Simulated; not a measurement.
# In₂O₃ with one F guest: a line through a two-coordinate scan, part 2 of 2

Aim: follow the energy of In₂O₃ with one F guest (11 atoms in the cell, cell charge −1) along one coordinate, place of F11 along a2, with the other held at place of F11 along a1 = 0.500.

DFT LDA, scalar-relativistic, plane waves, PAW.

## Step 7: The run at (3/6, 2/6) of the map's two axes

Input file input.yaml:

```yaml
crystal:
  lattice:
    - [2.7304973793, 1.576453397, 4.7897588655]
    - [-2.7304973793, 1.576453397, 4.7897588655]
    - [0.0, -3.1529067939, 4.7897588655]
  atoms:
    - { symbol: In, position: [0.357681443, 0.357681443, 0.357681443] }
    - { symbol: In, position: [0.142318557, 0.142318557, 0.142318557] }
    - { symbol: In, position: [0.642318557, 0.642318557, 0.642318557] }
    - { symbol: In, position: [0.857681443, 0.857681443, 0.857681443] }
    - { symbol: O, position: [0.545537671, 0.954462329, 0.25] }
    - { symbol: O, position: [0.25, 0.545537671, 0.954462329] }
    - { symbol: O, position: [0.954462329, 0.25, 0.545537671] }
    - { symbol: O, position: [0.454462329, 0.045537671, 0.75] }
    - { symbol: O, position: [0.75, 0.454462329, 0.045537671] }
    - { symbol: O, position: [0.045537671, 0.75, 0.454462329] }
    - { symbol: F, position: [0.6961885409, -0.2100519828, 1.1232813505] }
total_charge: -1
basis:
  ecutwfc: 420
kpoints:
  mp_grid: { grid: [6, 6, 6] }
hamiltonian:
  xc: lda
  pseudopotentials: { kind: paw, paw: { folder: soft_1 } }
scf:
  occupations: { method: gaussian, width: 0.05 }
output:
  forces: true
  stress: true
  eigenvalues: true
```

Launch:

```
dft run input.yaml --threads 4 --pin off --max-ram 8192MiB --backend cpu --events-out ev --progress --plain --runs-dir out
```

Output, cut to the lines that bear on the results:

```text
Warning: <dir> the record states the generating functional pbe (its physics header spells it `PBE`), which answers neither for hamiltonian.xc's functional nor for the lda family's — results may be inconsistent (PPs are generated against a specific XC)
[...]
Warning: RAYON_NUM_THREADS=4 ignored (pool sized by the plan → 4); use --threads N
[...]
Pseudopotentials: kind: paw
Pseudopotential: In, paw, valence charge 13, recommended cutoff 420 eV (normal), <dir>
Pseudopotential: O, paw, valence charge 6, recommended cutoff 420 eV (normal), <dir>
Pseudopotential: F, paw, valence charge 7, recommended cutoff 420 eV (normal), <dir>
Functional definition: SPW92
[...]
Crystal: 11 atoms, lattice volume = 123.705 Å³
Basis set: ecut = 420 eV, 2417 PW (Γ)
Bands: 59, of which v1, the nominal top of the filled ones, is band 48 counted from 1 (47 counted from 0)
Symmetry: 1 space group operations
Space group: P1 (ITA 1), of the structure as read, at distance tolerance 5.0e-5 Å
k-points: 112 of 216 (time reversal used)
[...]
SCF iter  11: F=-25907.959646 eV  HF=-25907.959647 eV  |F-HF|=5.19e-8  |Δ(HF+E_count)|=   2.17e-7  Δρ=6.32e-6  dr2=8.27e-8  ethr=1.04e-10  ⟨swp⟩=14.8  Hψ=40888  notcnv=0
[...]
SCF converged after 11 iterations
Free energy (F): -25907.959646 eV
[...]
E sigma→0 (E₀):  -25907.958639 eV
Entropy (-TS):   -0.002015 eV (-0.183 meV/atom)
Fermi energy:    14.685295 eV
[...]
--- Forces (eV/Å), atoms counted from 1 ---
  atom   1  In    -1.18255869    -0.06800374     1.29127152
  atom   2  In    -1.72405192     0.00322497    -1.32285427
  atom   3  In     0.72220838    -2.42170000     1.22953099
  atom   4  In    22.35092624    99.79963574   -15.29441124
  atom   5  O    -17.92402394    -8.76951114    13.78953779
  atom   6  O      0.48128738    -0.13312621     0.05976506
  atom   7  O      0.34136659    -0.00973289    -0.40327142
  atom   8  O      0.15550023    -0.39299641     0.05690810
[...]
--- Stress (GPa, compression-positive) ---
       51.714265      42.444195     -22.890992
       42.444194     175.706770     -32.987424
      -22.890995     -32.987430      37.230466
  P = ⅓ Tr σ = 88.2172 GPa (882.172 kbar)
--- Band table (eV; the first three rows and the last of 112) ---
[...]
```

Run time: 33 s. Hardware: 4 threads of Arm Neoverse V2, shared host; peak memory 0.76 GiB.

## Step 8: The run at (3/6, 3/6) of the map's two axes

Changes to input.yaml since step 7:

```diff
@@ -16,3 +16,3 @@
     - { symbol: O, position: [0.045537671, 0.75, 0.454462329] }
-    - { symbol: F, position: [0.6961885409, -0.2100519828, 1.1232813505] }
+    - { symbol: F, position: [0.6961885409, -0.3767186495, 1.1232813505] }
 total_charge: -1
@@ -31 +31,5 @@
   eigenvalues: true
+  write_density: true
+  write_potential: true
+  elf: true
+  volumetric_format: npy
```

Launch:

```
dft run input.yaml --threads 4 --pin off --max-ram 8192MiB --backend cpu --events-out ev --progress --plain --runs-dir out
```

Output, cut to the lines that bear on the results:

```text
Warning: <dir> the record states the generating functional pbe (its physics header spells it `PBE`), which answers neither for hamiltonian.xc's functional nor for the lda family's — results may be inconsistent (PPs are generated against a specific XC)
[...]
Warning: RAYON_NUM_THREADS=4 ignored (pool sized by the plan → 4); use --threads N
[...]
[... 5 set-up lines as earlier in the session ...]
[...]
Crystal: 11 atoms, lattice volume = 123.705 Å³
Basis set: ecut = 420 eV, 2417 PW (Γ)
Bands: 59, of which v1, the nominal top of the filled ones, is band 48 counted from 1 (47 counted from 0)
[... 2 set-up lines as earlier in the session ...]
k-points: 112 of 216 (time reversal used)
[...]
SCF iter  11: F=-25925.209355 eV  HF=-25925.209355 eV  |F-HF|=4.38e-8  |Δ(HF+E_count)|=   1.63e-7  Δρ=6.21e-6  dr2=7.37e-8  ethr=1.04e-10  ⟨swp⟩=20.7  Hψ=61677  notcnv=0
[...]
SCF converged after 11 iterations
Free energy (F): -25925.209355 eV
[...]
E sigma→0 (E₀):  -25925.207919 eV
Entropy (-TS):   -0.002871 eV (-0.261 meV/atom)
Fermi energy:    14.809018 eV
[...]
--- Forces (eV/Å), atoms counted from 1 ---
  atom   1  In    -0.53873291    -2.50137545    -1.61874776
  atom   2  In     2.53044315    -0.20518023     0.33596433
  atom   3  In    -0.83998359     1.05643331    -1.27489036
  atom   4  In    -3.48529601    22.00622586    10.37445598
  atom   5  O     -1.83869452    -0.02847769     2.17040023
  atom   6  O     -0.01091251    -0.20579717    -0.12147735
  atom   7  O     -0.15249437    -0.09243740     0.03228033
  atom   8  O      0.72614930    -0.30350811     0.05269669
[...]
--- Stress (GPa, compression-positive) ---
       38.764195      -4.857246     -21.754123
       -4.857246      60.287348      18.254660
      -21.754120      18.254662      56.929774
  P = ⅓ Tr σ = 51.9938 GPa (519.938 kbar)
--- Band table (eV; the first three rows and the last of 112) ---
[...]
```

Wall time 36 s (4 threads of Arm Neoverse V2, shared host); peak memory 0.81 GiB.

## Step 9: Changing settings: accuracy medium

Changes to input.yaml since step 8:

```diff
@@ -29,7 +29,4 @@
   forces: true
+  eigenvalues: true
   stress: true
-  eigenvalues: true
-  write_density: true
-  write_potential: true
-  elf: true
-  volumetric_format: npy
+accuracy: medium
```

Launch:

```
dft run input.yaml --threads 4 --pin off --max-ram 8192MiB --backend cpu --events-out ev --progress --plain --runs-dir out
```

Output, cut to the lines that bear on the results:

```text
Warning: <dir> the record states the generating functional pbe (its physics header spells it `PBE`), which answers neither for hamiltonian.xc's functional nor for the lda family's — results may be inconsistent (PPs are generated against a specific XC)
[...]
Warning: RAYON_NUM_THREADS=4 ignored (pool sized by the plan → 4); use --threads N
[...]
[... 5 set-up lines as earlier in the session ...]
[...]
Crystal: 11 atoms, lattice volume = 123.705 Å³
Basis set: ecut = 420 eV, 2417 PW (Γ)
Bands: 59, of which v1, the nominal top of the filled ones, is band 48 counted from 1 (47 counted from 0)
[... 2 set-up lines as earlier in the session ...]
k-points: 112 of 216 (time reversal used)
[...]
SCF iter  11: F=-25925.209355 eV  HF=-25925.209355 eV  |F-HF|=4.38e-8  |Δ(HF+E_count)|=   1.63e-7  Δρ=6.21e-6  dr2=7.37e-8  ethr=1.04e-10  ⟨swp⟩=15.9  Hψ=42061  notcnv=0
[...]
SCF converged after 11 iterations
Free energy (F): -25925.209355 eV
[...]
E sigma→0 (E₀):  -25925.207919 eV
Entropy (-TS):   -0.002871 eV (-0.261 meV/atom)
Fermi energy:    14.809018 eV
[...]
--- Forces (eV/Å), atoms counted from 1 ---
  atom   1  In    -0.53873480    -2.50137478    -1.61874579
  atom   2  In     2.53044405    -0.20517757     0.33596336
  atom   3  In    -0.83998586     1.05643066    -1.27489120
  atom   4  In    -3.48529442    22.00623071    10.37445718
  atom   5  O     -1.83869403    -0.02847777     2.17039967
  atom   6  O     -0.01091284    -0.20579694    -0.12147726
  atom   7  O     -0.15249461    -0.09243731     0.03228003
  atom   8  O      0.72614927    -0.30350836     0.05269677
[...]
--- Stress (GPa, compression-positive) ---
       38.764187      -4.857247     -21.754124
       -4.857246      60.287343      18.254662
      -21.754121      18.254665      56.929766
  P = ⅓ Tr σ = 51.9938 GPa (519.938 kbar)
--- Band table (eV; the first three rows and the last of 112) ---
[...]
```

Wall time 31 s (4 threads of Arm Neoverse V2, shared host); peak memory 0.79 GiB.

| run | ending | energy change | pressure (GPa) | gap (eV) | force (eV/Å) | cycles | time |
| --- | --- | --- | --- | --- | --- | --- | --- |
| step 8 | converged | 0 | 52.0 | 0.00 | 26.78 | 11 | 36 s |
| variant | converged | 0.0 meV/atom | 52.0 | 0.00 | 26.78 | 11 | 31 s |

The changed keys (accuracy) make no visible difference here (energy 0.0 meV/atom).

## Step 10: Grid point (3/6, 5/6) of the map's two axes

Changes to input.yaml since step 8:

```diff
@@ -16,3 +16,3 @@
     - { symbol: O, position: [0.045537671, 0.75, 0.454462329] }
-    - { symbol: F, position: [0.6961885409, -0.3767186495, 1.1232813505] }
+    - { symbol: F, position: [0.6961885409, -0.7100519828, 1.1232813505] }
 total_charge: -1
```

Launch:

```
dft run input.yaml --threads 4 --pin off --max-ram 8192MiB --backend cpu --events-out ev --progress --plain --runs-dir out
```

Output, cut to the lines that bear on the results:

```text
Warning: <dir> the record states the generating functional pbe (its physics header spells it `PBE`), which answers neither for hamiltonian.xc's functional nor for the lda family's — results may be inconsistent (PPs are generated against a specific XC)
[...]
Warning: RAYON_NUM_THREADS=4 ignored (pool sized by the plan → 4); use --threads N
[...]
[... 5 set-up lines as earlier in the session ...]
[...]
Crystal: 11 atoms, lattice volume = 123.705 Å³
Basis set: ecut = 420 eV, 2417 PW (Γ)
Bands: 59, of which v1, the nominal top of the filled ones, is band 48 counted from 1 (47 counted from 0)
[... 2 set-up lines as earlier in the session ...]
k-points: 112 of 216 (time reversal used)
[...]
SCF iter  12: F=-25917.550812 eV  HF=-25917.550812 eV  |F-HF|=2.60e-8  |Δ(HF+E_count)|=   7.88e-8  Δρ=3.90e-6  dr2=4.01e-8  ethr=1.04e-10  ⟨swp⟩=19.2  Hψ=57844  notcnv=0
[...]
SCF converged after 12 iterations
Free energy (F): -25917.550812 eV
[...]
E sigma→0 (E₀):  -25917.549490 eV
Entropy (-TS):   -0.002644 eV (-0.240 meV/atom)
Fermi energy:    14.585162 eV
[...]
--- Forces (eV/Å), atoms counted from 1 ---
  atom   1  In   -14.99773275   -17.07517180    -3.15384732
  atom   2  In     3.40859121     0.50366979     2.19958663
  atom   3  In    -1.30434008     2.19727142    -1.53895950
  atom   4  In    -0.50750494     1.00480840     1.04617304
  atom   5  O      0.40085004    -0.83731551    -1.20011796
  atom   6  O      0.17580200    -0.06158514     0.25889632
  atom   7  O     -0.08108217     0.00707925     0.30904388
  atom   8  O      0.45961337     0.19493343     0.00518468
[...]
--- Stress (GPa, compression-positive) ---
       50.961314       0.968287     -12.865344
        0.968281      82.683141      49.234701
      -12.865345      49.234700      67.394943
  P = ⅓ Tr σ = 67.0131 GPa (670.131 kbar)
--- Band table (eV; the first three rows and the last of 112) ---
[...]
```

Wall time 41 s (4 threads of Arm Neoverse V2, shared host); peak memory 0.8 GiB.

## Step 11: Variant: mp_grid.grid [4, 4, 4], ecutwfc left out

Changes to input.yaml since step 10:

```diff
@@ -18,6 +18,4 @@
 total_charge: -1
-basis:
-  ecutwfc: 420
 kpoints:
-  mp_grid: { grid: [6, 6, 6] }
+  mp_grid: { grid: [4, 4, 4] }
 hamiltonian:
@@ -29,7 +27,3 @@
   forces: true
+  eigenvalues: true
   stress: true
-  eigenvalues: true
-  write_density: true
-  write_potential: true
-  elf: true
-  volumetric_format: npy
```

Launch:

```
dft run input.yaml --threads 4 --pin off --max-ram 8192MiB --backend cpu --events-out ev --progress --plain --runs-dir out
```

Output, cut to the lines that bear on the results:

```text
Warning: <dir> the record states the generating functional pbe (its physics header spells it `PBE`), which answers neither for hamiltonian.xc's functional nor for the lda family's — results may be inconsistent (PPs are generated against a specific XC)
[...]
Warning: RAYON_NUM_THREADS=4 ignored (pool sized by the plan → 4); use --threads N
[...]
[... 5 set-up lines as earlier in the session ...]
[...]
Crystal: 11 atoms, lattice volume = 123.705 Å³
Basis set: ecut = 420 eV, 2417 PW (Γ)
Bands: 59, of which v1, the nominal top of the filled ones, is band 48 counted from 1 (47 counted from 0)
[... 2 set-up lines as earlier in the session ...]
k-points: 36 of 64 (time reversal used)
[...]
SCF iter  12: F=-25917.566769 eV  HF=-25917.566769 eV  |F-HF|=2.44e-8  |Δ(HF+E_count)|=   8.32e-8  Δρ=3.86e-6  dr2=3.84e-8  ethr=1.04e-10  ⟨swp⟩=15.1  Hψ=12191  notcnv=0
[...]
SCF converged after 12 iterations
Free energy (F): -25917.566769 eV
[...]
E sigma→0 (E₀):  -25917.565467 eV
Entropy (-TS):   -0.002603 eV (-0.237 meV/atom)
Fermi energy:    14.646625 eV
[...]
--- Forces (eV/Å), atoms counted from 1 ---
  atom   1  In   -14.99184414   -17.10158329    -3.15015159
  atom   2  In     3.41726742     0.49144050     2.18619649
  atom   3  In    -1.30606177     2.21690346    -1.55522207
  atom   4  In    -0.52810580     1.01808616     1.04489565
  atom   5  O      0.42016324    -0.80314047    -1.22278573
  atom   6  O      0.19431047    -0.07973864     0.27278017
  atom   7  O     -0.08343118    -0.01691529     0.31294786
  atom   8  O      0.49886871     0.21139707     0.05048385
[...]
--- Stress (GPa, compression-positive) ---
       50.969336       0.820896     -12.940319
        0.820891      82.773768      49.153273
      -12.940320      49.153272      67.381320
  P = ⅓ Tr σ = 67.0415 GPa (670.415 kbar)
--- Band table (eV; the first three rows and the last of 36) ---
[...]
```

Wall time 10 s (4 threads of Arm Neoverse V2, shared host); peak memory 0.48 GiB.

| run | ending | energy change | pressure (GPa) | gap (eV) | force (eV/Å) | cycles | time |
| --- | --- | --- | --- | --- | --- | --- | --- |
| step 10 | converged | 0 | 67.0 | 0.00 | 75.16 | 12 | 41 s |
| variant | converged | -1.5 meV/atom | 67.0 | 0.00 | 75.12 | 12 | 10 s |

Changing the k-point mesh moves the energy by -1.5 meV/atom, and the largest force goes from 75.16 to 75.12 eV/Å. Sampling errors of the energy have no fixed sign.

## Step 12: What came out

What follows sums up all 2 parts.

| place of F11 along a2 | step | energy (eV) | slope (eV per unit fraction) | pressure (GPa) | largest force on an atom (eV/Å) |
| --- | --- | --- | --- | --- | --- |
| 0.000 | 3 | 0.0 | 47 | 34 | 17 |
| 0.167 | 6 | 40.6 | 255 | 127 | 257 |
| 0.333 | 7 | 23.6 | −116 | 88 | 103 |
| 0.500 | 8 | 6.3 | 57 | 52 | 27 |
| 0.833 | 10 | 14.0 | −394 | 67 | 75 |

Energies count from the lowest point of the line. Slopes come from the forces (and the stress, where the cell changes), not from differences of energies.

| run | outcome |
| --- | --- |
| step 4, run with occupations.method fermi_dirac, occupations.width 0.3, n_extra_bands 0 (against step 3) | refused |
| step 9, run with accuracy medium (against step 8) | 0.0 meV/atom |
| step 11, run with mp_grid.grid [4, 4, 4], ecutwfc left out (against step 10) | -1.5 meV/atom; the largest force goes from 75.16 to 75.12 eV/Å |

**Reading.** The lowest point of the line is at 0.000. The line crosses 2 dips; the next, at 0.500, lies 6.3 eV higher. The highest point computed, at 0.167, lies 40.6 eV above the lowest. This is one cut through a surface in two coordinates; the map's lowest point lies off it. The host is rigid and the atom is kept to this plane, so wells and barriers of the map are not those of diffusion. The cell is charged and small, and no correction for images or background is made. The gap on the mesh closes on part of the grid. The final runs have no spin polarisation, so no magnetic state was tried and one may lie lower. Where forces pass 15 eV/Å atoms stand far too close, the PAW spheres overlap strongly and those numbers are rough.

These are semilocal Kohn-Sham gaps, which aren't the measured quantity. Such gaps usually fall short of the measured ones. Spin-orbit coupling is left out, though the cell holds In; it can move the gap. In a charged cell the pressure and stress hold a term of the neutralising background, so they aren't those of the solid.
